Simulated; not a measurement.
# TiSi: substituted relatives, part 3 of 4

The structure type of TiSi is kept and its elements are changed: Si → C; Si → C, Ti → Zr. Wanted are volume, gap and formation energy of each.

DFT PBEsol, scalar-relativistic, plane waves, PAW. The steps go on from the part before.

## (5) The relaxation (TiC)

File input.yaml:

```yaml
crystal:
  lattice:
    - [3.1326883307, 0.0, 0.0]
    - [0.0, 5.7348099581, 0.0]
    - [0.0, 0.0, 4.5409459231]
  atoms:
    - { symbol: Ti, position: [0.0, 0.5, 0.05075] }
    - { symbol: Ti, position: [0.5, 0.5, 0.55075] }
    - { symbol: Ti, position: [0.5, 0.0, 0.55075] }
    - { symbol: Ti, position: [0.0, 0.0, 0.05075] }
    - { symbol: C, position: [0.0, 0.75, 0.55075] }
    - { symbol: C, position: [0.0, 0.25, 0.55075] }
    - { symbol: C, position: [0.5, 0.25, 0.05075] }
    - { symbol: C, position: [0.5, 0.75, 0.05075] }
basis:
  ecutwfc: 420
kpoints:
  mp_grid: { grid: [12, 6, 8] }
hamiltonian:
  xc: pbesol
scf:
  occupations: { method: gaussian, width: 0.1 }
output:
  forces: true
  stress: true
  eigenvalues: true
relax:
  adjacent_minimum: "off"
  f_tol: 0.01
  max_steps: 60
  cell: { stress_tol: 0.1 }
```

Launch:

```sh
> dft run input.yaml --threads 2 --pin off --max-ram 5120MiB --backend cpu --events-out ev --progress --plain --runs-dir out
```

Log:

```text
Warning: RAYON_NUM_THREADS=2 ignored (pool sized by the plan → 2); use --threads N
Engine: dft, aarch64-unknown-linux-gnu
Pseudopotentials: kind: paw
Pseudopotential: Ti, paw, valence charge 12, recommended cutoff 420 eV (normal), Ti.paw
Pseudopotential: C, paw, valence charge 4, recommended cutoff 420 eV (normal), C.paw
Functional definition: PBEsol
  exchange = pbesol_x
  correlation = pbesol_c
Crystal: 8 atoms, lattice volume = 81.580 Å³
Basis set: ecut = 420 eV, 1599 PW (Γ), exchange–correlation on 48×80×64 points (8 copies of the dense FFT grid, shifted against one another)
Bands: 40, of which v1, the nominal top of the filled ones, is band 32 counted from 1 (31 counted from 0)
Symmetry: 32 space group operations
Space group: Cmmm (ITA 65), of the structure as read, at distance tolerance 4.3e-5 Å
k-points: 140 of 576
Non-local potential: Ti, projectors of the file, l = 0: 3, l = 1: 2, l = 2: 3, l = 3: 1
Non-local potential: C, projectors of the file, l = 0: 2, l = 1: 2, l = 2: 1
PAW form: soft (Blöchl's): semilocal exchange-correlation on the pseudo side does not see the compensation charge
PAW frozen core: Ti, regenerated for the run's functional, and the local potential with it (the file was generated under x = pbe(κ = 0.804, μ = 0.2195149727645171), c = pbe(β = 0.06672455060314922))
PAW frozen core: C, regenerated for the run's functional, and the local potential with it (the file was generated under x = pbe(κ = 0.804, μ = 0.2195149727645171), c = pbe(β = 0.06672455060314922))
PAW one-centre angular grid: Ti, 590 points (default); XC on 64 Gauss nodes
PAW one-centre angular grid: C, 110 points (default); XC on 64 Gauss nodes
Initial density: superposition of atomic densities (neutral atoms: chi_scale 0, normalization atom), corrected by the library's trained network
Initial wavefunctions: pseudopotential atomic-orbital guess
Functional: x = pbesol(κ = 0.804, μ = 0.12345679012345678), c = pbesol(β = 0.046)
SCF iter   1: F=—  HF=-10883.543831 eV  |F-HF|=—  |Δ(HF+E_count)|=         —  Δρ=1.59e-2  dr2=2.20e-1  ethr=1.77e-3  ⟨swp⟩=4.3  Hψ=20803  notcnv=0
preconditioner: auto → Kerker (q_TF=auto, 2.620 Å⁻¹)  [metal: Δε(μ)=0.010 eV  Ē_g=6.366 eV  σ=0.100 eV  W_gap=0.05  n_scr=24 (ndim 8)  ℏωp=23.3 eV  f_vac=0.000  D(μ)=2.28/eV (n_scr^D=12)]
SCF iter   2: F=—  HF=-10883.503956 eV  |F-HF|=—  |Δ(HF+E_count)|=   3.99e-2  Δρ=6.64e-3  dr2=3.18e-2  ethr=3.44e-4  ⟨swp⟩=2.0  Hψ=7185  notcnv=0
SCF iter   3: F=—  HF=-10883.495775 eV  |F-HF|=—  |Δ(HF+E_count)|=   8.18e-3  Δρ=1.21e-3  dr2=8.50e-4  ethr=4.96e-5  ⟨swp⟩=2.0  Hψ=7129  notcnv=0
SCF iter   4: F=—  HF=-10883.495644 eV  |F-HF|=—  |Δ(HF+E_count)|=   1.31e-4  Δρ=3.17e-4  dr2=5.93e-5  ethr=1.33e-6  ⟨swp⟩=2.0  Hψ=6875  notcnv=0
SCF iter   5: F=—  HF=-10883.495617 eV  |F-HF|=—  |Δ(HF+E_count)|=   2.70e-5  Δρ=5.45e-5  dr2=2.03e-6  ethr=9.27e-8  ⟨swp⟩=2.2  Hψ=7126  notcnv=0  defer=56
SCF iter   6: F=-10883.495617 eV  HF=-10883.495617 eV  |F-HF|=1.48e-9  |Δ(HF+E_count)|=   1.31e-7  Δρ=8.33e-6  dr2=3.14e-8  ethr=1.56e-10  ⟨swp⟩=6.9  Hψ=22180  notcnv=0
the search or the solves at the SCF's close seem to have found levels that the self-consistency loop had missed (the run counts 2). By its estimate they hold under 1e-12 electrons; where the run keeps them, the occupations were computed again with them
SCF 1 converged in 6 iterations: F = -10883.495617 eV  dr2 = 3.14e-8
relax step   1: F+E_penalty+E_count = -10883.49561696 eV  Δ(F+E_penalty+E_count) = +0.000e0 eV  max|allowed force component| = 1.082e-25 eV/Å  Δτ_max = 0.0000 Å  P = +0.032 GPa  Ω = 81.580 Å³  (6 SCF iters, dr2 threshold 1.00e-7 eV, accepted)
Crystal: 8 atoms, lattice volume = 81.760 Å³
Basis set: ecut = 420 eV, 1591 PW (Γ), exchange–correlation on 48×80×64 points (8 copies of the dense FFT grid, shifted against one another)
Initial density: handed on by an earlier stage of this run
Initial wavefunctions: those handed on with the density
iter 1 solved again at ethr=1.01e-6 eV; its pass at ethr=3.10e-3 eV (dr2=6.44e-4 eV) is discarded
SCF iter   1: F=—  HF=-10883.496271 eV  |F-HF|=—  |Δ(HF+E_count)|=         —  Δρ=8.30e-4  dr2=6.71e-4  ethr=1.01e-6  ⟨swp⟩=2.1  Hψ=25856  notcnv=0
preconditioner: auto → Kerker (q_TF=auto, 2.619 Å⁻¹)  [metal: Δε(μ)=0.003 eV  Ē_g=6.404 eV  σ=0.100 eV  W_gap=0.02  n_scr=24 (ndim 8)  ℏωp=23.2 eV  f_vac=0.000  D(μ)=2.25/eV (n_scr^D=12)]
SCF iter   2: F=—  HF=-10883.496143 eV  |F-HF|=—  |Δ(HF+E_count)|=   1.28e-4  Δρ=4.05e-4  dr2=1.55e-4  ethr=1.01e-6  ⟨swp⟩=2.0  Hψ=6325  notcnv=0
SCF iter   3: F=—  HF=-10883.496092 eV  |F-HF|=—  |Δ(HF+E_count)|=   5.18e-5  Δρ=1.06e-4  dr2=1.32e-5  ethr=2.42e-7  ⟨swp⟩=2.5  Hψ=7401  notcnv=0
iter 4 did not close the SCF: its close was put off for the readings that it lacked (scf_convergence_deferred on its scf_iter line)
SCF iter   4: F=-10883.496087 eV  HF=-10883.496087 eV  |F-HF|=2.47e-7  |Δ(HF+E_count)|=   4.43e-6  Δρ=2.77e-5  dr2=5.07e-7  ethr=2.06e-8  ⟨swp⟩=2.1  Hψ=7328  notcnv=0
iter 5 did not close the SCF: its close was put off for the readings that it lacked (scf_convergence_deferred on its scf_iter line)
SCF iter   5: F=-10883.496087 eV  HF=-10883.496087 eV  |F-HF|=2.69e-10  |Δ(HF+E_count)|=   9.27e-8  Δρ=5.58e-6  dr2=1.31e-8  ethr=7.93e-10  ⟨swp⟩=2.5  Hψ=8562  notcnv=0
SCF iter   6: F=-10883.496087 eV  HF=-10883.496087 eV  |F-HF|=1.42e-10  |Δ(HF+E_count)|=  3.24e-10  Δρ=7.44e-7  dr2=3.92e-10  ethr=2.04e-11  ⟨swp⟩=1.1  Hψ=15989  notcnv=0
the search or the solves at the SCF's close seem to have found levels that the self-consistency loop had missed (the run counts 1). By its estimate they hold under 1e-12 electrons; where the run keeps them, the occupations were computed again with them
SCF 2 converged in 6 iterations: F = -10883.496087 eV  dr2 = 3.92e-10
relax step   2: F+E_penalty+E_count = -10883.49608703 eV  Δ(F+E_penalty+E_count) = -4.701e-4 eV  max|allowed force component| = 8.530e-25 eV/Å  Δτ_max = 0.0000 Å  P = -0.087 GPa  Ω = 81.760 Å³  energy of the carried Pulay correction = -2.467e-4 eV  (6 SCF iters, dr2 threshold 8.00e-7 eV, accepted)
Crystal: 8 atoms, lattice volume = 81.754 Å³
iter 1 solved again at ethr=9.71e-8 eV; its pass at ethr=3.10e-3 eV (dr2=6.22e-5 eV) is discarded
SCF iter   1: F=—  HF=-10883.496315 eV  |F-HF|=—  |Δ(HF+E_count)|=         —  Δρ=2.84e-4  dr2=5.87e-5  ethr=9.71e-8  ⟨swp⟩=2.5  Hψ=25460  notcnv=0
preconditioner: auto → Kerker (q_TF=auto, 2.619 Å⁻¹)  [metal: Δε(μ)=0.011 eV  Ē_g=6.405 eV  σ=0.100 eV  W_gap=0.06  n_scr=24 (ndim 8)  ℏωp=23.2 eV  f_vac=0.000  D(μ)=2.22/eV (n_scr^D=12)]
SCF iter   2: F=—  HF=-10883.496301 eV  |F-HF|=—  |Δ(HF+E_count)|=   1.39e-5  Δρ=1.42e-4  dr2=1.36e-5  ethr=9.18e-8  ⟨swp⟩=1.9  Hψ=6277  notcnv=0
SCF iter   3: F=—  HF=-10883.496296 eV  |F-HF|=—  |Δ(HF+E_count)|=   4.98e-6  Δρ=3.50e-5  dr2=1.14e-6  ethr=2.13e-8  ⟨swp⟩=2.3  Hψ=7327  notcnv=0
iter 4 did not close the SCF: its close was put off for the readings that it lacked (scf_convergence_deferred on its scf_iter line)
SCF iter   4: F=-10883.496296 eV  HF=-10883.496296 eV  |F-HF|=2.58e-8  |Δ(HF+E_count)|=   4.29e-7  Δρ=9.11e-6  dr2=5.83e-8  ethr=1.79e-9  ⟨swp⟩=2.0  Hψ=7373  notcnv=0
iter 5 did not close the SCF: its close was put off for the readings that it lacked (scf_convergence_deferred on its scf_iter line)
SCF iter   5: F=-10883.496296 eV  HF=-10883.496296 eV  |F-HF|=6.73e-10  |Δ(HF+E_count)|=   1.18e-8  Δρ=2.09e-6  dr2=1.86e-9  ethr=9.10e-11  ⟨swp⟩=2.0  Hψ=7616  notcnv=0
SCF iter   6: F=-10883.496296 eV  HF=-10883.496296 eV  |F-HF|=7.28e-12  |Δ(HF+E_count)|=  2.56e-10  Δρ=2.39e-7  dr2=3.30e-11  ethr=2.90e-12  ⟨swp⟩=1.1  Hψ=15832  notcnv=0
the search or the solves at the SCF's close seem to have found levels that the self-consistency loop had missed (the run counts 1). By its estimate they hold under 1e-12 electrons; where the run keeps them, the occupations were computed again with them
SCF 3 converged in 6 iterations: F = -10883.496296 eV  dr2 = 3.30e-11
relax step   3: F+E_penalty+E_count = -10883.49629585 eV  Δ(F+E_penalty+E_count) = -2.088e-4 eV  max|allowed force component| = 4.653e-25 eV/Å  Δτ_max = 0.0000 Å  P = +0.085 GPa  Ω = 81.754 Å³  energy of the carried Pulay correction = -2.172e-4 eV  (6 SCF iters, dr2 threshold 5.13e-7 eV, accepted)
Crystal: 8 atoms, lattice volume = 81.791 Å³
iter 1 solved again at ethr=1.71e-8 eV; its pass at ethr=3.10e-3 eV (dr2=1.10e-5 eV) is discarded
SCF iter   1: F=—  HF=-10883.496249 eV  |F-HF|=—  |Δ(HF+E_count)|=         —  Δρ=9.59e-5  dr2=1.03e-5  ethr=1.71e-8  ⟨swp⟩=2.5  Hψ=25138  notcnv=0
preconditioner: auto → Kerker (q_TF=auto, 2.619 Å⁻¹)  [metal: Δε(μ)=0.010 eV  Ē_g=6.401 eV  σ=0.100 eV  W_gap=0.06  n_scr=24 (ndim 8)  ℏωp=23.2 eV  f_vac=0.000  D(μ)=2.22/eV (n_scr^D=12)]
SCF iter   2: F=—  HF=-10883.496245 eV  |F-HF|=—  |Δ(HF+E_count)|=   3.61e-6  Δρ=3.19e-5  dr2=1.08e-6  ethr=1.61e-8  ⟨swp⟩=2.0  Hψ=6789  notcnv=0
SCF iter   3: F=—  HF=-10883.496245 eV  |F-HF|=—  |Δ(HF+E_count)|=   2.07e-7  Δρ=8.02e-6  dr2=4.20e-8  ethr=1.69e-9  ⟨swp⟩=2.0  Hψ=7167  notcnv=0
iter 4 did not close the SCF: its close was put off for the readings that it lacked (scf_convergence_deferred on its scf_iter line)
SCF iter   4: F=-10883.496245 eV  HF=-10883.496245 eV  |F-HF|=1.03e-9  |Δ(HF+E_count)|=   5.88e-9  Δρ=1.75e-6  dr2=2.24e-9  ethr=6.57e-11  ⟨swp⟩=2.2  Hψ=7633  notcnv=0
iter 5 did not close the SCF: its close was put off for the readings that it lacked (scf_convergence_deferred on its scf_iter line)
SCF iter   5: F=-10883.496245 eV  HF=-10883.496245 eV  |F-HF|=6.73e-11  |Δ(HF+E_count)|=  3.20e-10  Δρ=4.24e-7  dr2=1.28e-10  ethr=3.50e-12  ⟨swp⟩=2.0  Hψ=7476  notcnv=0
SCF iter   6: F=-10883.496245 eV  HF=-10883.496245 eV  |F-HF|=3.64e-12  |Δ(HF+E_count)|=  9.09e-12  Δρ=4.41e-8  dr2=1.47e-12  ethr=1.00e-12  ⟨swp⟩=1.8  Hψ=12105  notcnv=0
SCF 4 converged in 6 iterations: F = -10883.496245 eV  dr2 = 1.47e-12
relax step   4: F+E_penalty+E_count = -10883.49624485 eV  Δ(F+E_penalty+E_count) = +5.100e-5 eV  max|allowed force component| = 6.721e-25 eV/Å  Δτ_max = 0.0000 Å  P = -0.023 GPa  Ω = 81.791 Å³  energy of the carried Pulay correction = -2.755e-4 eV  (6 SCF iters, dr2 threshold 3.42e-8 eV, accepted)
Initial wavefunctions: pseudopotential atomic-orbital guess (no wavefunctions were taken with the density)
iter 1 solved again at ethr=1.69e-8 eV; its pass at ethr=3.10e-3 eV (dr2=1.08e-5 eV) is discarded
SCF iter   1: F=—  HF=-10883.496528 eV  |F-HF|=—  |Δ(HF+E_count)|=         —  Δρ=5.37e-5  dr2=6.42e-8  ethr=1.69e-8  ⟨swp⟩=3.5  Hψ=34118  notcnv=0
preconditioner: auto → Kerker (q_TF=auto, 2.619 Å⁻¹)  [metal: Δε(μ)=0.011 eV  Ē_g=6.402 eV  σ=0.100 eV  W_gap=0.06  n_scr=24 (ndim 8)  ℏωp=23.2 eV  f_vac=0.000  D(μ)=2.22/eV (n_scr^D=12)]
SCF iter   2: F=—  HF=-10883.496525 eV  |F-HF|=—  |Δ(HF+E_count)|=   2.94e-6  Δρ=2.73e-5  dr2=1.63e-8  ethr=1.00e-10  ⟨swp⟩=2.4  Hψ=7853  notcnv=0
iter 3 did not close the SCF: its close was put off for the readings that it lacked (scf_convergence_deferred on its scf_iter line)
SCF iter   3: F=-10883.496526 eV  HF=-10883.496526 eV  |F-HF|=1.76e-10  |Δ(HF+E_count)|=   4.30e-7  Δρ=6.67e-7  dr2=3.62e-11  ethr=2.54e-11  ⟨swp⟩=1.4  Hψ=6465  notcnv=0
iter 4 did not close the SCF: its close was put off for the readings that it lacked (scf_convergence_deferred on its scf_iter line)
SCF iter   4: F=-10883.496526 eV  HF=-10883.496526 eV  |F-HF|=0.00e0  |Δ(HF+E_count)|=  1.73e-10  Δρ=1.29e-7  dr2=3.20e-12  ethr=1.00e-12  ⟨swp⟩=1.4  Hψ=5763  notcnv=0
iter 5 did not close the SCF: its close was put off for the readings that it lacked (scf_convergence_deferred on its scf_iter line)
SCF iter   5: F=-10883.496526 eV  HF=-10883.496526 eV  |F-HF|=1.82e-12  |Δ(HF+E_count)|=  1.82e-12  Δρ=2.87e-8  dr2=3.01e-13  ethr=1.00e-12  ⟨swp⟩=1.0  Hψ=5600  notcnv=0
iter 6 did not close the SCF: its close was put off for the readings that it lacked (scf_convergence_deferred on its scf_iter line)
SCF iter   6: F=-10883.496526 eV  HF=-10883.496526 eV  |F-HF|=0.00e0  |Δ(HF+E_count)|=  1.82e-12  Δρ=8.63e-9  dr2=6.53e-14  ethr=1.00e-12  ⟨swp⟩=1.0  Hψ=5600  notcnv=0
SCF iter   7: F=-10883.496526 eV  HF=-10883.496526 eV  |F-HF|=0.00e0  |Δ(HF+E_count)|=    0.00e0  Δρ=1.96e-9  dr2=2.45e-15  ethr=1.00e-12  ⟨swp⟩=1.9  Hψ=12307  notcnv=0
SCF 5 converged in 7 iterations: F = -10883.496526 eV  dr2 = 2.45e-15
relax step   5: F+E_penalty+E_count = -10883.49652567 eV  Δ(F+E_penalty+E_count) = -2.808e-4 eV  max|allowed force component| = 3.102e-25 eV/Å  Δτ_max = 0.0000 Å  P = -0.018 GPa  Ω = 81.791 Å³  stress off target by 3.69e-2 GPa  SCF on the basis re-selected at this cell (its energy is not comparable with the rows above)  (7 SCF iters)
basis re-selected at this cell: Δ(F+E_penalty+E_count) = -2.808e-4 eV, ΔP = +0.005 GPa vs the last step (what re-selecting the basis moved, of the pressure what is left beyond the Pulay correction that the steps carried, after the strain that the cell walked since its last selection, with what the two solves' SCF thresholds leave and, on support functions, any second-order correction that the steps lacked; it is no measure of the basis error at this ecutwfc). This SCF's stress stands 3.69e-2 GPa from its target on what of the cell is left free (relax.cell.stress_tol is 1.00e-1 GPa) and its largest allowed force component is 3.10e-25 eV/Å (relax.f_tol is 1.00e-2 eV/Å): within both
SCF converged after 7 iterations
Free energy (F): -10883.496526 eV
Harris-Foulkes:  -10883.496526 eV  (|F-HF|=0.00e0)
Internal energy: -10883.485406 eV  (E = F + TS)
E sigma→0 (E₀):  -10883.490966 eV
Entropy (-TS):   -0.011120 eV (-1.390 meV/atom)
Fermi energy:    14.866000 eV
--- Per-component energies (eV) ---
  E_band       = -433.381352
  E_kinetic    = 1444.878585
  E_local      = -3145.741881  (includes V_loc(G=0)·N_el)
  E_nonlocal   = 139.534043
  E_hartree    = 1281.045846
  E_xc         = -583.234358
  E_vxc        = -730.945109  (∫ρ·V_xc dr)
  E_paw        = -4467.036637  (= ΣΔE_a)
  E_vpaw       = -703.199232  (= ΣTr[D̂ρ^β])
  E_aug_tail   = 0.000552  (compensation charges beyond the density's cutoff)
  E_ewald      = -5553.573495
  E_core_change = 0.641939  (= ΣΔE_core)
  E_smearing   = -0.011120  (= −TS)
  E_closure    = 0.000000  (closes the sum)
  Σ components = -10883.496526   (vs F -10883.496526, Δ=0.00e0)
--- Forces (eV/Å), atoms counted from 1 ---
  atom   1  Ti     0.00000000     0.00000000    -0.00000000
  atom   2  Ti     0.00000000    -0.00000000    -0.00000000
  atom   3  Ti    -0.00000000    -0.00000000     0.00000000
  atom   4  Ti     0.00000000     0.00000000     0.00000000
  atom   5  C      0.00000000     0.00000000    -0.00000000
  atom   6  C      0.00000000     0.00000000    -0.00000000
  atom   7  C      0.00000000    -0.00000000     0.00000000
  atom   8  C      0.00000000    -0.00000000    -0.00000000
  max |Σ_I F_I| component: 8.27e-25 eV/Å
--- Stress (GPa, compression-positive) ---
       -0.020383       0.000000       0.000000
        0.000000      -0.036888      -0.000000
        0.000000      -0.000000       0.003437
  P = ⅓ Tr σ = -0.0179 GPa (-0.179 kbar)
--- Band table (eV; the first three rows and the last of 140) ---
  k-point 0: bands = ["-41.5550", "-41.4980", "-41.3990", "-41.3479", "-18.4110", "-18.3367", "-18.1821", "-17.9778", "-17.8803", "-17.8017", "-17.6594", "-17.6560", "-17.6222", "-17.5930", "-17.5381", "-17.5287", "2.0299", "4.6842", "4.9568", "7.7897", "8.5437", "9.0129", "9.5729", "10.2102", "10.6815", "12.4615", "13.2312", "14.0132", "14.1472", "14.4244", "14.9925", "15.4434", "15.9376", "16.1100", "16.2250", "16.4649", "16.7151", "16.7976", "17.0722", "17.0880"]
  k-point 1: bands = ["-41.5491", "-41.4924", "-41.4050", "-41.3537", "-18.3837", "-18.3107", "-18.1744", "-17.9857", "-17.8696", "-17.7916", "-17.6863", "-17.6548", "-17.6507", "-17.6042", "-17.5427", "-17.5394", "2.1235", "4.7303", "4.8175", "7.2830", "8.6401", "9.6013", "9.6737", "10.3186", "10.7383", "12.3792", "13.3041", "14.0890", "14.1814", "14.4652", "15.1038", "15.3362", "15.3943", "15.7329", "16.0118", "16.4704", "16.8250", "16.9906", "17.0155", "17.5335"]
  k-point 2: bands = ["-41.5324", "-41.4763", "-41.4221", "-41.3701", "-18.3053", "-18.2361", "-18.1524", "-18.0080", "-17.8391", "-17.7719", "-17.7626", "-17.7312", "-17.6417", "-17.6360", "-17.5695", "-17.5559", "2.3951", "4.4389", "4.8716", "6.5688", "8.9013", "9.6586", "10.6519", "10.8415", "10.9036", "12.1528", "13.5056", "14.1362", "14.2264", "14.2767", "14.5510", "15.2837", "15.4308", "15.4407", "15.7837", "16.3119", "16.5287", "16.9036", "17.1715", "17.4455"]
  k-point 139: bands = ["-41.4293", "-41.4293", "-41.4293", "-41.4293", "-18.2788", "-18.2788", "-18.2788", "-18.2788", "-17.8049", "-17.8049", "-17.8049", "-17.8049", "-17.6546", "-17.6546", "-17.6546", "-17.6546", "5.1138", "5.1138", "5.1138", "5.1138", "9.8383", "9.8383", "9.8383", "9.8383", "12.2971", "12.2971", "12.2971", "12.2971", "12.9529", "12.9529", "12.9529", "12.9529", "16.5981", "16.5981", "16.5981", "16.5981", "17.4402", "17.4402", "17.4402", "17.4402"]
--- Relaxed structure (4 steps of the walk, 4 accepted, 1 SCFs on fresh bases) ---
  F+E_penalty+E_count = -10883.49652567 eV   max|allowed force component| = 3.102e-25 eV/Å   (the final SCF, on the basis selected at the relaxed cell)
  cell:  # Å, volume = 81.7914 Å³
    - [3.1300485875752866, -1.3907768393151925e-34, -2.956122493137835e-34]
    - [-2.546005227981746e-34, 5.730917856290706, 2.5267314399310905e-34]
    - [-4.2850073056578065e-34, 2.0007203228622847e-34, 4.559659952085206]
  atoms:
    - { symbol: Ti, position: [0.0, 0.5, 0.05075] }
    - { symbol: Ti, position: [0.5, 0.5, 0.5507499999999999] }
    - { symbol: Ti, position: [0.5, 3.279604686218103e-38, 0.5507499999999999] }
    - { symbol: Ti, position: [0.0, 3.27960468621837e-38, 0.05075] }
    - { symbol: C, position: [1.0691058840368783e-50, 0.75, 0.5507499999999999] }
    - { symbol: C, position: [0.0, 0.25, 0.5507499999999999] }
    - { symbol: C, position: [0.5, 0.25, 0.05075] }
    - { symbol: C, position: [0.5, 0.75, 0.05075] }
```

Wall time 69 s (2 threads of Arm Neoverse V1, shared host); peak memory 0.62 GiB.

Relaxation path:

```csv
step,E - E(step 1) (eV/cell),largest force component (eV/Å),pressure (GPa),volume (Å³)
1,0.0000,0.0000,0.03,81.58
2,-0.0005,0.0000,-0.09,81.76
3,-0.0007,0.0000,0.08,81.75
4,-0.0006,0.0000,-0.02,81.79
5,-0.0009,0.0000,-0.02,81.79
```

Step 1 is the start. Step 5 repeats the geometry before it on a plane-wave basis chosen anew for that cell, so its energy need not be comparable with the rows above.

|  | before | after | change |
| --- | --- | --- | --- |
| a (Å) | 3.133 | 3.130 | -0.1 % |
| b (Å) | 5.735 | 5.731 | -0.1 % |
| c (Å) | 4.541 | 4.560 | +0.4 % |
| volume (Å³/atom) | 10.20 | 10.22 | +0.3 % |
| shortest distance (Å) | 2.123 | 2.122 | -0.1 % |
| space group (0.01 Å) | Cmmm | Cmmm | same |

Forces and stress were held to the start's 32 operations: a distortion of lower symmetry was not tested.

## (6) The substitution Si → C, Ti → Zr

ZrC starts from the relaxed positions of TiSi, with all lengths scaled by 0.950, a guess from tabulated radii.

## (7) Quick check of gap, pressure and forces (ZrC)

File input.yaml:

```yaml
crystal:
  lattice:
    - [3.4201658681, 0.0, 0.0]
    - [0.0, 7.1984029041, 0.0]
    - [0.0, 0.0, 3.9350787889]
  atoms:
    - { symbol: Zr, position: [0.0, 0.5, 0.0507574436] }
    - { symbol: Zr, position: [0.5, 0.5, 0.5507434951] }
    - { symbol: Zr, position: [0.5, 0.0, 0.5507465107] }
    - { symbol: Zr, position: [0.0, 0.0, 0.0507528495] }
    - { symbol: C, position: [0.0, 0.7499993708, 0.5507483869] }
    - { symbol: C, position: [0.0, 0.2500006292, 0.5507483869] }
    - { symbol: C, position: [0.5, 0.2499997024, 0.0507514638] }
    - { symbol: C, position: [0.5, 0.7500002976, 0.0507514638] }
basis:
  ecutwfc: 420
kpoints:
  mp_grid: { grid: [6, 4, 4] }
hamiltonian:
  xc: pbesol
scf:
  occupations: { method: gaussian, width: 0.1 }
output:
  forces: true
  stress: true
  eigenvalues: true
```

Launch:

```sh
> dft run input.yaml --threads 2 --pin off --max-ram 5120MiB --backend cpu --events-out ev --progress --plain --runs-dir out
```

Log (excerpt; [...] marks lines left out):

```text
Warning: the atoms were moved onto the symmetric positions of the space group found under crystal.symmetry.tolerance 1.0e-5 (fractional; no operation is sought that the atoms, as they stand in a round, miss by more than twice it, and no atom is moved by as much as it), and the run uses [...]
Warning: RAYON_NUM_THREADS=2 ignored (pool sized by the plan → 2); use --threads N
[...]
[... 1 set-up line as earlier in the session ...]
Pseudopotential: Zr, paw, valence charge 12, recommended cutoff 420 eV (normal), Zr.paw
[... 1 set-up line as earlier in the session ...]
[...]
  atom   2  Zr    -0.00000000    -0.00000000    -0.00000000
  atom   3  Zr     0.00000000    -0.00000000    -0.00000000
  atom   4  Zr    -0.00000000     0.00000000     0.00000000
  atom   5  C      0.00000000     0.00000000     0.00000000
  atom   6  C      0.00000000     0.00000000    -0.00000000
  atom   7  C      0.00000000    -0.00000000     0.00000000
  atom   8  C      0.00000000    -0.00000000     0.00000000
[...]
--- Stress (GPa, compression-positive) ---
       20.144548      -0.000000      -0.000000
       -0.000000     -51.449500      -0.000000
       -0.000000      -0.000000      43.883074
  P = ⅓ Tr σ = 4.1927 GPa (41.927 kbar)
--- Band table (eV; the first three rows and the last of 36) ---
[...]
```

Wall time 3.8 s (2 threads of Arm Neoverse V1, shared host); peak memory 0.42 GiB.

From the probe: pressure 4.2 GPa, largest force 0.00 eV/Å, gap on this mesh none (metal). By this gap the next run takes a mesh of 10×6×10.

(Continued in part 4 of 4.)
